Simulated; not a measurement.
**Ti2O3: convergence and cost**

Aim, for Ti2O3: test the length of the Broyden history, then test the mixing preconditioner.

Program: an electronic-structure code. Level of theory: DFT PBE, scalar-relativistic, plane waves, PAW. These are calculated values, not measurements.

2 further runs of the same task are left out: 1 for a broken database entry, 1 set aside as unsound or not needed. Runs told in other sessions of the task aren't counted.

## 1. Starting point

The structure is trigonal, space group R-3c (No. 167). Conventional cell: a = 5.149 Å, b = 5.149 Å, c = 13.642 Å, α = 90.00°, β = 90.00°, γ = 120.00°. Ti (site symmetry 3) has 6 O at 2.01 to 2.08 Å in its first shell of neighbours. Around O (site symmetry 2) lie 4 Ti at 2.01 to 2.08 Å.

Coordinates:

```cif
data_structure
_symmetry_space_group_name_H-M 'R-3c:H'
_symmetry_Int_Tables_number 167
_cell_length_a 5.1490
_cell_length_b 5.1490
_cell_length_c 13.6420
_cell_angle_alpha 90.000
_cell_angle_beta 90.000
_cell_angle_gamma 120.000
_cell_volume 313.22
loop_
_atom_site_label
_atom_site_type_symbol
_atom_site_symmetry_multiplicity
_atom_site_Wyckoff_symbol
_atom_site_fract_x
_atom_site_fract_y
_atom_site_fract_z
_atom_site_occupancy
Ti1 Ti 12 c 0.00000 0.00000 0.34500 1
O1 O 18 e 0.31700 0.00000 0.25000 1
```

The structure comes from the Crystallography Open Database; it is used as listed.

## 2. The base run, which the others are set against

File input.yaml:

```yaml
crystal:
  lattice:
    - [2.5745011249, 1.4863889175, 4.54733]
    - [-2.5745011249, 1.4863889175, 4.54733]
    - [0.0, -2.972777835, 4.54733]
  atoms:
    - { symbol: Ti, position: [0.845, 0.845, 0.845] }
    - { symbol: Ti, position: [0.655, 0.655, 0.655] }
    - { symbol: Ti, position: [0.155, 0.155, 0.155] }
    - { symbol: Ti, position: [0.345, 0.345, 0.345] }
    - { symbol: O, position: [0.067, 0.433, 0.75] }
    - { symbol: O, position: [0.75, 0.067, 0.433] }
    - { symbol: O, position: [0.433, 0.75, 0.067] }
    - { symbol: O, position: [0.933, 0.567, 0.25] }
    - { symbol: O, position: [0.25, 0.933, 0.567] }
    - { symbol: O, position: [0.567, 0.25, 0.933] }
basis:
  ecutwfc: 420
kpoints:
  mp_grid: { grid: [12, 12, 12] }
hamiltonian:
  xc: pbe
scf:
  occupations: { method: gaussian, width: 0.1 }
output:
  forces: true
  stress: true
  eigenvalues: true
  populations: true
```

It was run beforehand and gave: -1341.7284 eV/atom at zero smearing, pressure 1.08 GPa, largest force 0.205 eV/Å, no gap on the mesh, in 6 SCF cycles and 35 s.

## 3. Length of the Broyden history set to 2

Edit input.yaml of step 2 so:

```diff
@@ -24,2 +24,6 @@
   occupations: { method: gaussian, width: 0.1 }
+  mixing: { ndim: 2, algorithm: broyden }
+  max_iter: 120
+  lower_state_search: "off"
+  initial_density: { chi_scale: 0, normalization: atom }
 output:
@@ -28,2 +32 @@
   eigenvalues: true
-  populations: true
```

The run is started by

```console
$ dft run input.yaml --threads 2 --pin off --max-ram 5120MiB --backend cpu --events-out ev --progress --plain --runs-dir out
```

Standard output (excerpt; [...] marks lines left out):

```text
Warning: RAYON_NUM_THREADS=2 ignored (pool sized by the plan → 2); use --threads N
[...]
Pseudopotentials: kind: paw
Pseudopotential: Ti, paw, valence charge 12, recommended cutoff 420 eV (normal), Ti.paw
Pseudopotential: O, paw, valence charge 6, recommended cutoff 420 eV (normal), O.paw
Functional definition: PBE
[...]
Crystal: 10 atoms, lattice volume = 104.408 Å³
Basis set: ecut = 420 eV, 2019 PW (Γ), exchange–correlation on 80×80×80 points (8 copies of the dense FFT grid, shifted against one another)
Bands: 52, of which v1, the nominal top of the filled ones, is band 42 counted from 1 (41 counted from 0)
Symmetry: 12 space group operations
Space group: R-3c (ITA 167), of the structure as read, at distance tolerance 4.7e-5 Å
k-points: 189 of 1728
[...]
SCF iter   1: F=—  HF=-13427.420768 eV  |F-HF|=—  |Δ(HF+E_count)|=         —  Δρ=1.92e-1  dr2=3.96e1  ethr=3.10e-3  ⟨swp⟩=4.4  Hψ=35160  notcnv=0
[...]
SCF iter  13: F=-13417.290617 eV  HF=-13417.290617 eV  |F-HF|=6.49e-8  |Δ(HF+E_count)|=   3.94e-7  Δρ=9.07e-6  dr2=5.49e-8  ethr=1.19e-10  ⟨swp⟩=13.8  Hψ=38083  notcnv=0
[...]
SCF converged after 13 iterations
Stability not checked: this state was not tested for a lower state beside it, because the mixer in use, unlike msr1, does not test its closes by its own steps (another_mixer; see scf.mixing.algorithm and scf.lower_state_search)
Free energy (F): -13417.290617 eV
[...]
E sigma→0 (E₀):  -13417.283784 eV
Entropy (-TS):   -0.013666 eV (-1.367 meV/atom)
Fermi energy:    13.422514 eV
[...]
--- Forces (eV/Å), atoms counted from 1 ---
  atom   1  Ti     0.00000000     0.00000000     0.06704175
  atom   2  Ti     0.00000000    -0.00000000    -0.06704175
  atom   3  Ti    -0.00000000    -0.00000000    -0.06704175
  atom   4  Ti    -0.00000000     0.00000000     0.06704175
  atom   5  O     -0.20520678    -0.00000000    -0.00000000
  atom   6  O      0.10260339    -0.17771429     0.00000000
  atom   7  O      0.10260339     0.17771429     0.00000000
  atom   8  O      0.20520678     0.00000000     0.00000000
[...]
--- Stress (GPa, compression-positive) ---
       -0.762235      -0.000000      -0.000000
       -0.000000      -0.762235       0.000000
       -0.000000       0.000000       4.780251
  P = ⅓ Tr σ = 1.0853 GPa (10.853 kbar)
--- Band table (eV; the first three rows and the last of 189) ---
[...]
```

Wall time 37 s (2 threads of Intel Xeon at 2.70GHz, shared host); peak memory 0.91 GiB.

Read-out: -1341.7284 eV/atom at zero smearing, pressure 1.09 GPa, largest force 0.205 eV/Å and no gap on the mesh.

## 4. Length of the Broyden history: 3

Edit input.yaml of step 3 so:

```diff
@@ -24,3 +24,3 @@
   occupations: { method: gaussian, width: 0.1 }
-  mixing: { ndim: 2, algorithm: broyden }
+  mixing: { ndim: 3, algorithm: broyden }
   max_iter: 120
```

The run is started by

```console
$ dft run input.yaml --threads 2 --pin off --max-ram 5120MiB --backend cpu --events-out ev --progress --plain --runs-dir out
```

Standard output (excerpt; [...] marks lines left out):

```text
Warning: RAYON_NUM_THREADS=2 ignored (pool sized by the plan → 2); use --threads N
[...]
[... 4 set-up lines as earlier in the session ...]
[...]
Crystal: 10 atoms, lattice volume = 104.408 Å³
Basis set: ecut = 420 eV, 2019 PW (Γ), exchange–correlation on 80×80×80 points (8 copies of the dense FFT grid, shifted against one another)
Bands: 52, of which v1, the nominal top of the filled ones, is band 42 counted from 1 (41 counted from 0)
[... 2 set-up lines as earlier in the session ...]
k-points: 189 of 1728
[...]
SCF iter   1: F=—  HF=-13427.420768 eV  |F-HF|=—  |Δ(HF+E_count)|=         —  Δρ=1.92e-1  dr2=3.96e1  ethr=3.10e-3  ⟨swp⟩=4.4  Hψ=35160  notcnv=0
[...]
Free energy (F): -13417.290617 eV
[...]
E sigma→0 (E₀):  -13417.283784 eV
Entropy (-TS):   -0.013666 eV (-1.367 meV/atom)
Fermi energy:    13.422548 eV
[...]
--- Forces (eV/Å), atoms counted from 1 ---
  atom   1  Ti     0.00000000     0.00000000     0.06699102
  atom   2  Ti     0.00000000    -0.00000000    -0.06699102
  atom   3  Ti    -0.00000000    -0.00000000    -0.06699102
  atom   4  Ti    -0.00000000     0.00000000     0.06699102
  atom   5  O     -0.20520973    -0.00000000    -0.00000000
  atom   6  O      0.10260487    -0.17771684     0.00000000
  atom   7  O      0.10260487     0.17771684     0.00000000
  atom   8  O      0.20520973     0.00000000     0.00000000
[...]
--- Stress (GPa, compression-positive) ---
       -0.762107      -0.000000      -0.000000
       -0.000000      -0.762107       0.000000
       -0.000000       0.000000       4.780053
  P = ⅓ Tr σ = 1.0853 GPa (10.853 kbar)
--- Band table (eV; the first three rows and the last of 189) ---
[...]
```

It took 34 s on 2 threads of Intel Xeon at 2.70GHz, shared host; peak memory 0.9 GiB.

Result: -1341.7284 eV/atom at zero smearing, pressure 1.09 GPa, largest force 0.205 eV/Å and no gap on the mesh.

## 5. Length of the Broyden history: 5

Edit input.yaml of step 4 so:

```diff
@@ -24,3 +24,3 @@
   occupations: { method: gaussian, width: 0.1 }
-  mixing: { ndim: 3, algorithm: broyden }
+  mixing: { ndim: 5, algorithm: broyden }
   max_iter: 120
```

The run is started by

```console
$ dft run input.yaml --threads 2 --pin off --max-ram 5120MiB --backend cpu --events-out ev --progress --plain --runs-dir out
```

Standard output (excerpt; [...] marks lines left out):

```text
Warning: RAYON_NUM_THREADS=2 ignored (pool sized by the plan → 2); use --threads N
[...]
[... 4 set-up lines as earlier in the session ...]
[...]
Crystal: 10 atoms, lattice volume = 104.408 Å³
Basis set: ecut = 420 eV, 2019 PW (Γ), exchange–correlation on 80×80×80 points (8 copies of the dense FFT grid, shifted against one another)
Bands: 52, of which v1, the nominal top of the filled ones, is band 42 counted from 1 (41 counted from 0)
[... 2 set-up lines as earlier in the session ...]
k-points: 189 of 1728
[...]
SCF iter   1: F=—  HF=-13427.420768 eV  |F-HF|=—  |Δ(HF+E_count)|=         —  Δρ=1.92e-1  dr2=3.96e1  ethr=3.10e-3  ⟨swp⟩=4.4  Hψ=35160  notcnv=0
[...]
Free energy (F): -13417.290617 eV
[...]
E sigma→0 (E₀):  -13417.283784 eV
Entropy (-TS):   -0.013666 eV (-1.367 meV/atom)
Fermi energy:    13.422611 eV
[...]
--- Forces (eV/Å), atoms counted from 1 ---
  atom   1  Ti     0.00000000     0.00000000     0.06704769
  atom   2  Ti     0.00000000    -0.00000000    -0.06704769
  atom   3  Ti    -0.00000000    -0.00000000    -0.06704769
  atom   4  Ti    -0.00000000     0.00000000     0.06704769
  atom   5  O     -0.20518588    -0.00000000    -0.00000000
  atom   6  O      0.10259294    -0.17769618     0.00000000
  atom   7  O      0.10259294     0.17769618     0.00000000
  atom   8  O      0.20518588     0.00000000     0.00000000
[...]
--- Stress (GPa, compression-positive) ---
       -0.761927      -0.000000      -0.000000
       -0.000000      -0.761927       0.000000
       -0.000000       0.000000       4.780562
  P = ⅓ Tr σ = 1.0856 GPa (10.856 kbar)
--- Band table (eV; the first three rows and the last of 189) ---
[...]
```

It took 39 s on 2 threads of Intel Xeon at 2.70GHz, shared host; peak memory 0.9 GiB.

Read-out: -1341.7284 eV/atom at zero smearing, pressure 1.09 GPa, largest force 0.205 eV/Å and no gap on the mesh.

## 6. Length of the Broyden history set to 8

Edit input.yaml of step 5 so:

```diff
@@ -24,3 +24,3 @@
   occupations: { method: gaussian, width: 0.1 }
-  mixing: { ndim: 5, algorithm: broyden }
+  mixing: { ndim: 8, algorithm: broyden }
   max_iter: 120
```

The run is started by

```console
$ dft run input.yaml --threads 2 --pin off --max-ram 5120MiB --backend cpu --events-out ev --progress --plain --runs-dir out
```

Standard output (excerpt; [...] marks lines left out):

```text
Warning: RAYON_NUM_THREADS=2 ignored (pool sized by the plan → 2); use --threads N
[...]
[... 4 set-up lines as earlier in the session ...]
[...]
Crystal: 10 atoms, lattice volume = 104.408 Å³
Basis set: ecut = 420 eV, 2019 PW (Γ), exchange–correlation on 80×80×80 points (8 copies of the dense FFT grid, shifted against one another)
Bands: 52, of which v1, the nominal top of the filled ones, is band 42 counted from 1 (41 counted from 0)
[... 2 set-up lines as earlier in the session ...]
k-points: 189 of 1728
[...]
SCF iter   1: F=—  HF=-13427.420768 eV  |F-HF|=—  |Δ(HF+E_count)|=         —  Δρ=1.92e-1  dr2=3.96e1  ethr=3.10e-3  ⟨swp⟩=4.4  Hψ=35160  notcnv=0
[...]
Free energy (F): -13417.290617 eV
[...]
E sigma→0 (E₀):  -13417.283784 eV
Entropy (-TS):   -0.013666 eV (-1.367 meV/atom)
Fermi energy:    13.422545 eV
[...]
--- Forces (eV/Å), atoms counted from 1 ---
  atom   1  Ti     0.00000000     0.00000000     0.06704121
  atom   2  Ti     0.00000000    -0.00000000    -0.06704121
  atom   3  Ti    -0.00000000    -0.00000000    -0.06704121
  atom   4  Ti    -0.00000000     0.00000000     0.06704121
  atom   5  O     -0.20525153    -0.00000000    -0.00000000
  atom   6  O      0.10262576    -0.17775304     0.00000000
  atom   7  O      0.10262576     0.17775304     0.00000000
  atom   8  O      0.20525153     0.00000000     0.00000000
[...]
--- Stress (GPa, compression-positive) ---
       -0.762080      -0.000000      -0.000000
       -0.000000      -0.762080       0.000000
       -0.000000       0.000000       4.780746
  P = ⅓ Tr σ = 1.0855 GPa (10.855 kbar)
--- Band table (eV; the first three rows and the last of 189) ---
[...]
```

It took 37 s on 2 threads of Intel Xeon at 2.70GHz, shared host; peak memory 0.91 GiB.

This run gives -1341.7284 eV/atom at zero smearing, pressure 1.09 GPa, largest force 0.205 eV/Å and no gap on the mesh.

## 7. The sweep of the length of the Broyden history side by side

Each run starts from the atoms' densities, without the program's better default start. The mixer is switched to Broyden's for this series.

```
length of the Broyden history  converged  SCF cycles  energy above the lowest (meV/atom)  CPU time
                            2        yes          13                                0.00      73 s
                            3        yes          12                                0.00      67 s
                            5        yes          12                                0.00      77 s
                            8        yes          11                                0.00      72 s
```

Times: CPU seconds on a shared machine, a rough guide.

Residual dr2 (eV) at cycles 1, 3, 5 and 9:

```
length of the Broyden history        1        3        5        9
                            2  4.0e+01  6.8e-01  3.3e-02  4.6e-05
                            3  4.0e+01  6.8e-01  2.2e-02  2.1e-05
                            5  4.0e+01  6.8e-01  2.2e-02  9.6e-06
                            8  4.0e+01  6.8e-01  2.2e-02  3.4e-05
```

(Part 1 of 2 ends here.)
